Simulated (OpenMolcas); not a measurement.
# Tm³⁺ among point charges: CASSCF and CASPT2 levels and susceptibility

Aim: the splitting of the states of Tm³⁺ in the field of 8 point charges, its lowest levels with spin-orbit coupling and its magnetic susceptibility.

The numbers are computed with OpenMolcas 26.06 (state-averaged CASSCF and CASPT2, spin-orbit coupling by RASSI with atomic mean-field integrals), except any that are marked as measured or tabulated.

**1. What is computed**

| Property | Result |
| --- | --- |
| Species | Tm³⁺ (thulium, Z = 69, 66 electrons) |
| Basis | ANO-RCC-VTZP [8s7p5d3f2g1h], 104 functions |
| Scalar Hamiltonian | DKH2, point nucleus |
| Inactive shells | 1s 2s 2p 3s 3p 3d 4s 4p 4d 5s 5p |
| Active space | 12 electrons in 7 orbitals (4f) |
| Some configurations of this space | 4f12 |
| Orbitals | optimised for the highest spin of each parity, averaged over all roots |

The outer shells:

4f12
```
4f [↑↓][↑↓][↑↓][↑↓][↑↓][↑ ][↑ ]
```

The ion sits among 8 point charges of -1.5 e arranged as a cube (Oh), 2.97 Å from the ion.

The work runs as a chain of OpenMolcas steps in one folder; each step below is one input file. Labels, J, g values, rates, χT and fits are worked out afterwards by a script from the matrices that RASSI stores. The input lists half of the charges; inversion (Group=XYZ) makes the rest.

**2. GATEWAY and SEWARD: basis and integrals**

File a.inp:

```
&GATEWAY
Coord
1

Tm 0.0 0.0 0.0
Basis=ANO-RCC-VTZP
Group=XYZ
NoMove
AngMom=0.0 0.0 0.0
AMFI
XField
4 Angstrom 0
1.714730 1.714730 1.714730 -1.500000
1.714730 1.714730 -1.714730 -1.500000
1.714730 -1.714730 1.714730 -1.500000
1.714730 -1.714730 -1.714730 -1.500000
&SEWARD
```

Command:

```
OMP_NUM_THREADS=1 MOLCAS_MEM=2252 MOLCAS_PROJECT=a pymolcas a.inp > a.log
```

The log of the run:

```text
Basis set label: TM.ANO-RCC...8S7P5D3F2G1H.

      Electronic valence basis set:
      ------------------
      Associated Effective Charge  69.000000 au
      Associated Actual Charge     69.000000 au
      Nuclear Model: Point charge

      Shell  nPrim  nBasis  Cartesian Spherical Contaminant
         s      25       8        X
         p      22       7        X
         d      15       5                 X
         f      11       3                 X
         g       4       2                 X
         h       2       1                 X
                  Relativistic Douglas-Kroll-Hess integrals:
                    - DKH order of Hamiltonian: 2
                    - DKH order of Properties : 0
                  Atomic mean-field integrals
```

**3. Reference wave functions, triplets of even parity, 21 roots**

File a.inp:

```
&RASSCF
FileOrb=start.orb
Symmetry=1
Spin=3
nActEl=12 0 0
Inactive=15 12
Ras2=0 7
CIRoot=21 21 1
SDav=21
CIMx=300
Iter=120 100
PrWF=0.3
OrbListing=Nothing
MaxOrb=0
>>> COPY $Project.JobIph JOB001
```

start.orb holds the contracted functions of the basis, ordered by shell, or the orbitals of the step before.

The log of the run, cut to the lines that bear on the results:

```text
[...]
      Number of active orbitals                  7
[...]
      Spin quantum number                      1.0
[...]
      Active orbitals                            0   7
[...]
      Number of CSFs                            21
      Number of root(s) required                21
[...]
      Convergence after 19 iterations
[...]
      Natural orbitals and occupation numbers for root  1
      sym 2:   1.524119   2.000000   1.524119   1.477194   1.477194   1.998687   1.998687
      Natural orbitals and occupation numbers for root  2
      sym 2:   2.000000   1.997662   1.466888   1.997662   1.466888   1.535450   1.535450
      Natural orbitals and occupation numbers for root  3
      sym 2:   1.970618   1.970618   1.400485   1.628897   1.628897   1.400485   2.000000
::    RASSCF root number  1 Total energy: -13559.80390409
::    RASSCF root number  2 Total energy: -13559.80390409
::    RASSCF root number  3 Total energy: -13559.80390409
[...]
::    RASSCF root number 18 Total energy: -13559.76709230
::    RASSCF root number 19 Total energy: -13559.63322830
::    RASSCF root number 20 Total energy: -13559.63322830
::    RASSCF root number 21 Total energy: -13559.63322830
```

**4. Reference wave functions, singlets of even parity, 28 roots**

File a.inp:

```
&RASSCF
FileOrb=start.orb
Symmetry=1
Spin=1
nActEl=12 0 0
Inactive=15 12
Ras2=0 7
CIRoot=28 28 1
SDav=28
CIMx=300
Iter=120 100
PrWF=0.3
OrbListing=Nothing
MaxOrb=0
CIOnly
>>> COPY $Project.JobIph JOB002
```

The log of the run, cut to the lines that bear on the results:

```text
[...]
      Number of active orbitals                  7
[...]
      Spin quantum number                      0.0
[...]
      Active orbitals                            0   7
[...]
      Number of CSFs                            28
      Number of root(s) required                28
[...]
      Natural orbitals and occupation numbers for root  1
      sym 2:   1.729008   0.902212   1.970254   1.729008   1.970254   1.970254   1.729008
      Natural orbitals and occupation numbers for root  2
      sym 2:   1.909019   1.909019   2.000000   1.360995   1.360995   1.729985   1.729985
      Natural orbitals and occupation numbers for root  3
      sym 2:   2.000000   1.315885   1.315885   1.909127   1.909127   1.774988   1.774988
::    RASSCF root number  1 Total energy: -13559.76254406
::    RASSCF root number  2 Total energy: -13559.76231920
::    RASSCF root number  3 Total energy: -13559.76231920
[...]
::    RASSCF root number 25 Total energy: -13559.64742618
::    RASSCF root number 26 Total energy: -13559.64740686
::    RASSCF root number 27 Total energy: -13559.64740686
::    RASSCF root number 28 Total energy: -13559.42362889
```

CIOnly: the orbitals of an earlier block are kept, and only the CI is solved.

**5. RASSI: spin-orbit coupling between the states**

File a.inp:

```
&RASSI
NrOfJobIphs=2 21 27
1 2 3 4 5 6 7 8 9 10 11 12 13 14 15 16 17 18 19 20 21
1 2 3 4 5 6 7 8 9 10 11 12 13 14 15 16 17 18 19 20 21 22 23 24 25 26 27
IphNames
JOB001
JOB002
EJob
SpinOrbit
DIPRint=1.0
SOCoupling=1000.0
Subsets=2
Property=9
'ANGMOM' 1 'ANGMOM' 2 'ANGMOM' 3 'MLTPL  1' 1 'MLTPL  1' 2 'MLTPL  1' 3
'AMFI' 1 'AMFI' 2 'AMFI' 3
SOProperty=3
'ANGMOM' 1 'ANGMOM' 2 'ANGMOM' 3
```

Command:

```
OMP_NUM_THREADS=1 MOLCAS_MEM=2252 MOLCAS_PROJECT=a pymolcas a.inp > a.log
```

The log of the run:

```text
SPIN-FREE ENERGIES:
  (Shifted by EMIN (a.u.) =     -13559.8039040933)

 SF State       Relative EMIN(au)   Rel lowest level(eV)    D:o, cm**(-1)      L_eff

     1             0.0000000000        0.0000000000              0.0000         5.0
     2             0.0000000000        0.0000000000              0.0000         5.0
     3             0.0000000000        0.0000000000              0.0000         5.0
     4             0.0000251989        0.0006856957              5.5305         5.0
     5             0.0000251989        0.0006856957              5.5305         5.0
     6             0.0000251989        0.0006856957              5.5305         5.0
     7             0.0003142209        0.0085503861             68.9635         5.0
     8             0.0003142209        0.0085503861             68.9635         5.0
     9             0.0003420614        0.0093079645             75.0738         5.0
    10             0.0003420614        0.0093079645             75.0738         5.0
    11             0.0003420614        0.0093079645             75.0738         5.0
    12             0.0366556491        0.9974510257           8044.9851         3.0
    13             0.0366556491        0.9974510257           8044.9851         3.0
    14             0.0366556491        0.9974510257           8044.9851         3.0
    15             0.0367047520        0.9987871842           8055.7619         3.0
    16             0.0367047520        0.9987871842           8055.7619         3.0
    17             0.0367047520        0.9987871842           8055.7619         3.0
    18             0.0368117942        1.0016999514           8079.2550         3.0
    22             0.0413600356        1.1254639034           9077.4786         4.0
    23             0.0415848983        1.1315827289           9126.8302         4.0
    24             0.0415848983        1.1315827289           9126.8302         4.0
    25             0.0415848983        1.1315827289           9126.8302         4.0
    26             0.0417455616        1.1359546021           9162.0918         4.0
    27             0.0417455616        1.1359546021           9162.0918         4.0
    28             0.0420399697        1.1439658523           9226.7068         4.0
    29             0.0420399697        1.1439658523           9226.7068         4.0
    30             0.0420399697        1.1439658523           9226.7068         4.0
    31             0.1288276450        3.5055788065          28274.3999         2.0
    32             0.1288276450        3.5055788065          28274.3999         2.0
    33             0.1288276450        3.5055788065          28274.3999         2.0
    34             0.1291470498        3.5142702553          28344.5012         2.0
    35             0.1291470498        3.5142702553          28344.5012         2.0
    36             0.1560641586        4.2467220998          34252.1237         6.0
    37             0.1561175581        4.2481751723          34263.8435         6.0
    38             0.1561175581        4.2481751723          34263.8435         6.0
    39             0.1561175581        4.2481751723          34263.8435         6.0
    40             0.1561764267        4.2497770698          34276.7637         6.0
    41             0.1561764267        4.2497770698          34276.7637         6.0
    42             0.1561764267        4.2497770698          34276.7637         6.0
    43             0.1564226630        4.2564775012          34330.8063         6.0
Eigenvalues of complex Hamiltonian:
   -----------------------------------
  (Shifted by EMIN (a.u.) =     -13559.8039040933)

 SO State       Relative EMIN(au)   Rel lowest level(eV)    D:o, cm**(-1)     J-value

     1            -0.0317244295        0.0000000000              0.0000         5.4
     2            -0.0317244295        0.0000000003              0.0000         4.1
     3            -0.0317186676        0.0001567897              1.2646         2.5
     4            -0.0317186676        0.0001567892              1.2646         5.8
     5            -0.0317186676        0.0001567897              1.2646         5.5
     6            -0.0317050274        0.0005279599              4.2583         4.8
     7            -0.0314764466        0.0067479591             54.4260         4.7
     8            -0.0314764466        0.0067479590             54.4260         5.3
     9            -0.0314764466        0.0067479592             54.4260         4.4
    10            -0.0314405296        0.0077253122             62.3088         4.8
    11            -0.0314405296        0.0077253122             62.3088         4.9
    12            -0.0314405296        0.0077253123             62.3088         4.8
    13            -0.0314005016        0.0088145272             71.0940         4.8
    14            -0.0007576178        0.8426498766           6796.4296         3.2
    15            -0.0006264378        0.8462194651           6825.2203         3.8
    16            -0.0006264378        0.8462194652           6825.2203         1.6
    17            -0.0006264378        0.8462194652           6825.2203         3.8
    18            -0.0005323797        0.8487789157           6845.8636         2.9
    19            -0.0005323797        0.8487789158           6845.8636         3.4
    20            -0.0003463555        0.8538408934           6886.6912         3.0
    21            -0.0003463555        0.8538408934           6886.6912         3.2
    22            -0.0003463555        0.8538408934           6886.6912         3.4
    23             0.0061542046        1.0307301431           8313.3993         4.8
    24             0.0061542046        1.0307301432           8313.3993         3.5
    25             0.0061542046        1.0307301437           8313.3993         3.5
    26             0.0061925761        1.0317742856           8321.8208         4.6
    27             0.0061925761        1.0317742856           8321.8208         3.7
    28             0.0061925761        1.0317742858           8321.8208         3.7
    29             0.0063618396        1.0363801805           8358.9699         3.6
    30             0.0063618396        1.0363801803           8358.9699         4.4
    31             0.0063858248        1.0370328505           8364.2340         4.2
    32             0.0063858248        1.0370328505           8364.2340         3.5
    33             0.0063858248        1.0370328504           8364.2340         4.2
    34             0.0289891898        1.6521017461          13325.0992         3.5
    35             0.0289891898        1.6521017462          13325.0992         2.8
    36             0.0289933503        1.6522149599          13326.0124         2.6
    37             0.0289933503        1.6522149599          13326.0124         3.1
    38             0.0289933503        1.6522149597          13326.0124         3.8
    39             0.0290006097        1.6524124976          13327.6056         3.2
    40             0.0291234108        1.6557540872          13354.5573         3.3
    41             0.0291234108        1.6557540871          13354.5573         3.0
Weights of the five most important spin-orbit-free states for each spin-orbit state.

 SO State  Total energy (au)           Spin-free states, spin, and weights
 -------------------------------------------------------------------------------------------------------
    1        -0.031724       1 1.0  0.3797    2 1.0  0.3669    6 1.0  0.1351    5 1.0  0.0480    4 1.0  0.0422
    2        -0.031724       3 1.0  0.4906    2 1.0  0.1451    1 1.0  0.1324    4 1.0  0.1080    5 1.0  0.1022
    3        -0.031719       3 1.0  0.2693    5 1.0  0.2095    6 1.0  0.1970    2 1.0  0.1939    1 1.0  0.0811
    4        -0.031719       1 1.0  0.2716    2 1.0  0.2559    5 1.0  0.2184    4 1.0  0.2020    6 1.0  0.0283
    5        -0.031719       3 1.0  0.2582    6 1.0  0.2234    4 1.0  0.2046    1 1.0  0.1916    2 1.0  0.0945
    6        -0.031705       6 1.0  0.3312    5 1.0  0.3312    4 1.0  0.3312   43 0.0  0.0063   15 1.0  0.0000
    7        -0.031476       7 1.0  0.3502    9 1.0  0.1372    8 1.0  0.1296   11 1.0  0.1002    6 1.0  0.0648
    8        -0.031476       7 1.0  0.3563    9 1.0  0.1374    8 1.0  0.1235   10 1.0  0.0928   11 1.0  0.0588
    9        -0.031476       8 1.0  0.4667   10 1.0  0.1446   11 1.0  0.1300    5 1.0  0.0649    4 1.0  0.0526
   10        -0.031441       9 1.0  0.2804    8 1.0  0.2187   10 1.0  0.1766   11 1.0  0.1037    7 1.0  0.0819
   11        -0.031441      11 1.0  0.2487    7 1.0  0.2326   10 1.0  0.2262    9 1.0  0.0859    8 1.0  0.0679
   12        -0.031441      11 1.0  0.2084    9 1.0  0.1945    8 1.0  0.1642   10 1.0  0.1579    7 1.0  0.1364
```

These steps took 14 s in all on 1 thread of Arm Neoverse V1, shared host.

States without spin-orbit coupling:

```csv
state,degeneracy,E (cm-1),free-ion L (%)
3T1,3,0,H (100)
3T2,3,6,H (100)
3E,2,69,H (100)
3T1,3,75,H (100)
3T1,3,8045,F (100)
3T2,3,8056,F (100)
3A2,1,8079,F (100)
1A1,1,9077,G (100)
1T1,3,9127,G (100)
1E,2,9162,G (100)
1T2,3,9227,G (100)
1T2,3,28274,D (100)
1E,2,28345,D (100)
1A1,1,34252,I (100)
1T1,3,34264,I (100)
1T2,3,34277,I (100)
1A2,1,34331,I (100)
1T2,3,34343,I (100)
1E,2,34347,I (100)
3T1,3,37459,P (100)
```

With spin-orbit coupling:

```json
{"E (cm-1)": "0.0", "Degeneracy": "2", "Label": "E", "2S+1": "3", "J": "6.00", "abs mJ (%)": "0 (44)"}
{"E (cm-1)": "1.3", "Degeneracy": "3", "Label": "T2", "2S+1": "3", "J": "6.00", "abs mJ (%)": "1 (52)"}
{"E (cm-1)": "4.3", "Degeneracy": "1", "Label": "A2", "2S+1": "3", "J": "6.00", "abs mJ (%)": "2 (69)"}
{"E (cm-1)": "54.4", "Degeneracy": "3", "Label": "T2", "2S+1": "3", "J": "6.00", "abs mJ (%)": "5 (43)"}
{"E (cm-1)": "62.3", "Degeneracy": "3", "Label": "T1", "2S+1": "3", "J": "6.00", "abs mJ (%)": "4 (33)"}
{"E (cm-1)": "71.1", "Degeneracy": "1", "Label": "A1", "2S+1": "3", "J": "6.00", "abs mJ (%)": "4 (87)"}
{"E (cm-1)": "6796", "Degeneracy": "1", "Label": "A1", "2S+1": "3", "J": "4.00", "abs mJ (%)": "0 (58)"}
{"E (cm-1)": "6825", "Degeneracy": "3", "Label": "T1", "2S+1": "3", "J": "4.00", "abs mJ (%)": "1 (58)"}
{"E (cm-1)": "6846", "Degeneracy": "2", "Label": "E", "2S+1": "3", "J": "4.00", "abs mJ (%)": "2 (50)"}
{"E (cm-1)": "6887", "Degeneracy": "3", "Label": "T2", "2S+1": "3", "J": "4.00", "abs mJ (%)": "3 (58)"}
{"E (cm-1)": "8313", "Degeneracy": "3", "Label": "T1", "2S+1": "3", "J": "5.00", "abs mJ (%)": "5 (35)"}
{"E (cm-1)": "8322", "Degeneracy": "3", "Label": "T2", "2S+1": "3", "J": "5.00", "abs mJ (%)": "2 (33)"}
{"E (cm-1)": "8359", "Degeneracy": "2", "Label": "E", "2S+1": "3", "J": "5.00", "abs mJ (%)": "2 (50)"}
{"E (cm-1)": "8364", "Degeneracy": "3", "Label": "T1", "2S+1": "3", "J": "5.00", "abs mJ (%)": "3 (57)"}
{"E (cm-1)": "13325", "Degeneracy": "2", "Label": "E", "2S+1": "3", "J": "4.00", "abs mJ (%)": "2 (50)"}
{"E (cm-1)": "13326", "Degeneracy": "3", "Label": "T1", "2S+1": "3", "J": "4.00", "abs mJ (%)": "1 (58)"}
{"E (cm-1)": "13328", "Degeneracy": "1", "Label": "A1", "2S+1": "3", "J": "4.00", "abs mJ (%)": "0 (58)"}
{"E (cm-1)": "13355", "Degeneracy": "3", "Label": "T2", "2S+1": "3", "J": "4.00", "abs mJ (%)": "3 (58)"}
{"E (cm-1)": "16354", "Degeneracy": "3", "Label": "T1", "2S+1": "3", "J": "3.00", "abs mJ (%)": "3 (42)"}
{"E (cm-1)": "16360", "Degeneracy": "4", "Label": "", "2S+1": "3", "J": "3.00", "abs mJ (%)": "2 (50)"}
{"E (cm-1)": "17723", "Degeneracy": "3", "Label": "T2", "2S+1": "3", "J": "2.00", "abs mJ (%)": "1 (67)"}
{"E (cm-1)": "17734", "Degeneracy": "2", "Label": "E", "2S+1": "3", "J": "2.00", "abs mJ (%)": "2 (50)"}
{"E (cm-1)": "21911", "Degeneracy": "1", "Label": "A1", "2S+1": "1", "J": "4.00", "abs mJ (%)": "0 (58)"}
{"E (cm-1)": "21949", "Degeneracy": "3", "Label": "T1", "2S+1": "1", "J": "4.00", "abs mJ (%)": "1 (58)"}
```

Powder χT (cm³ K/mol): 5.78 at 2 K, 6.21 at 5 K, 6.39 at 10 K, 6.62 at 20 K, 6.97 at 50 K, 7.09 at 100 K, 7.12 at 150 K, 7.13 at 200 K, 7.14 at 250 K, 7.14 at 300 K.

Stevens parameters of the J = 6 multiplet, 71 cm⁻¹ wide (cm⁻¹): B40 = -5.156e-03, B44 = -2.578e-02, B60 = -6.366e-06, B64 = 1.337e-04.

Orbitals of the lowest block (energies include the constant potential of the surroundings):

| shell | space | energy (hartree) | mean occupation | ⟨r²⟩ (bohr²) |
| --- | --- | --- | --- | --- |
| 1s | inactive | -2189.1606 | 2.000 | 0.000516 |
| 2s | inactive | -373.5934 | 2.000 | 0.00843 |
| 2p | inactive | -330.6213 | 6.000 | 0.00688 |
| 3s | inactive | -85.3532 | 2.000 | 0.0555 |
| 3p | inactive | -72.0024 | 6.000 | 0.0558 |
| 3d | inactive | -55.0110 | 10.000 | 0.0468 |
| 4s | inactive | -17.1158 | 2.000 | 0.280 |
| 4p | inactive | -12.6102 | 6.000 | 0.316 |
| 4d | inactive | -6.4074 | 10.000 | 0.380 |
| 4f | RAS2 |  | 12.000 | 0.682 |
| 5s | inactive | -1.3719 | 2.000 | 1.71 |
| 5p | inactive | -0.1818 | 6.000 | 2.30 |

(Continued in part 2 of 2.)
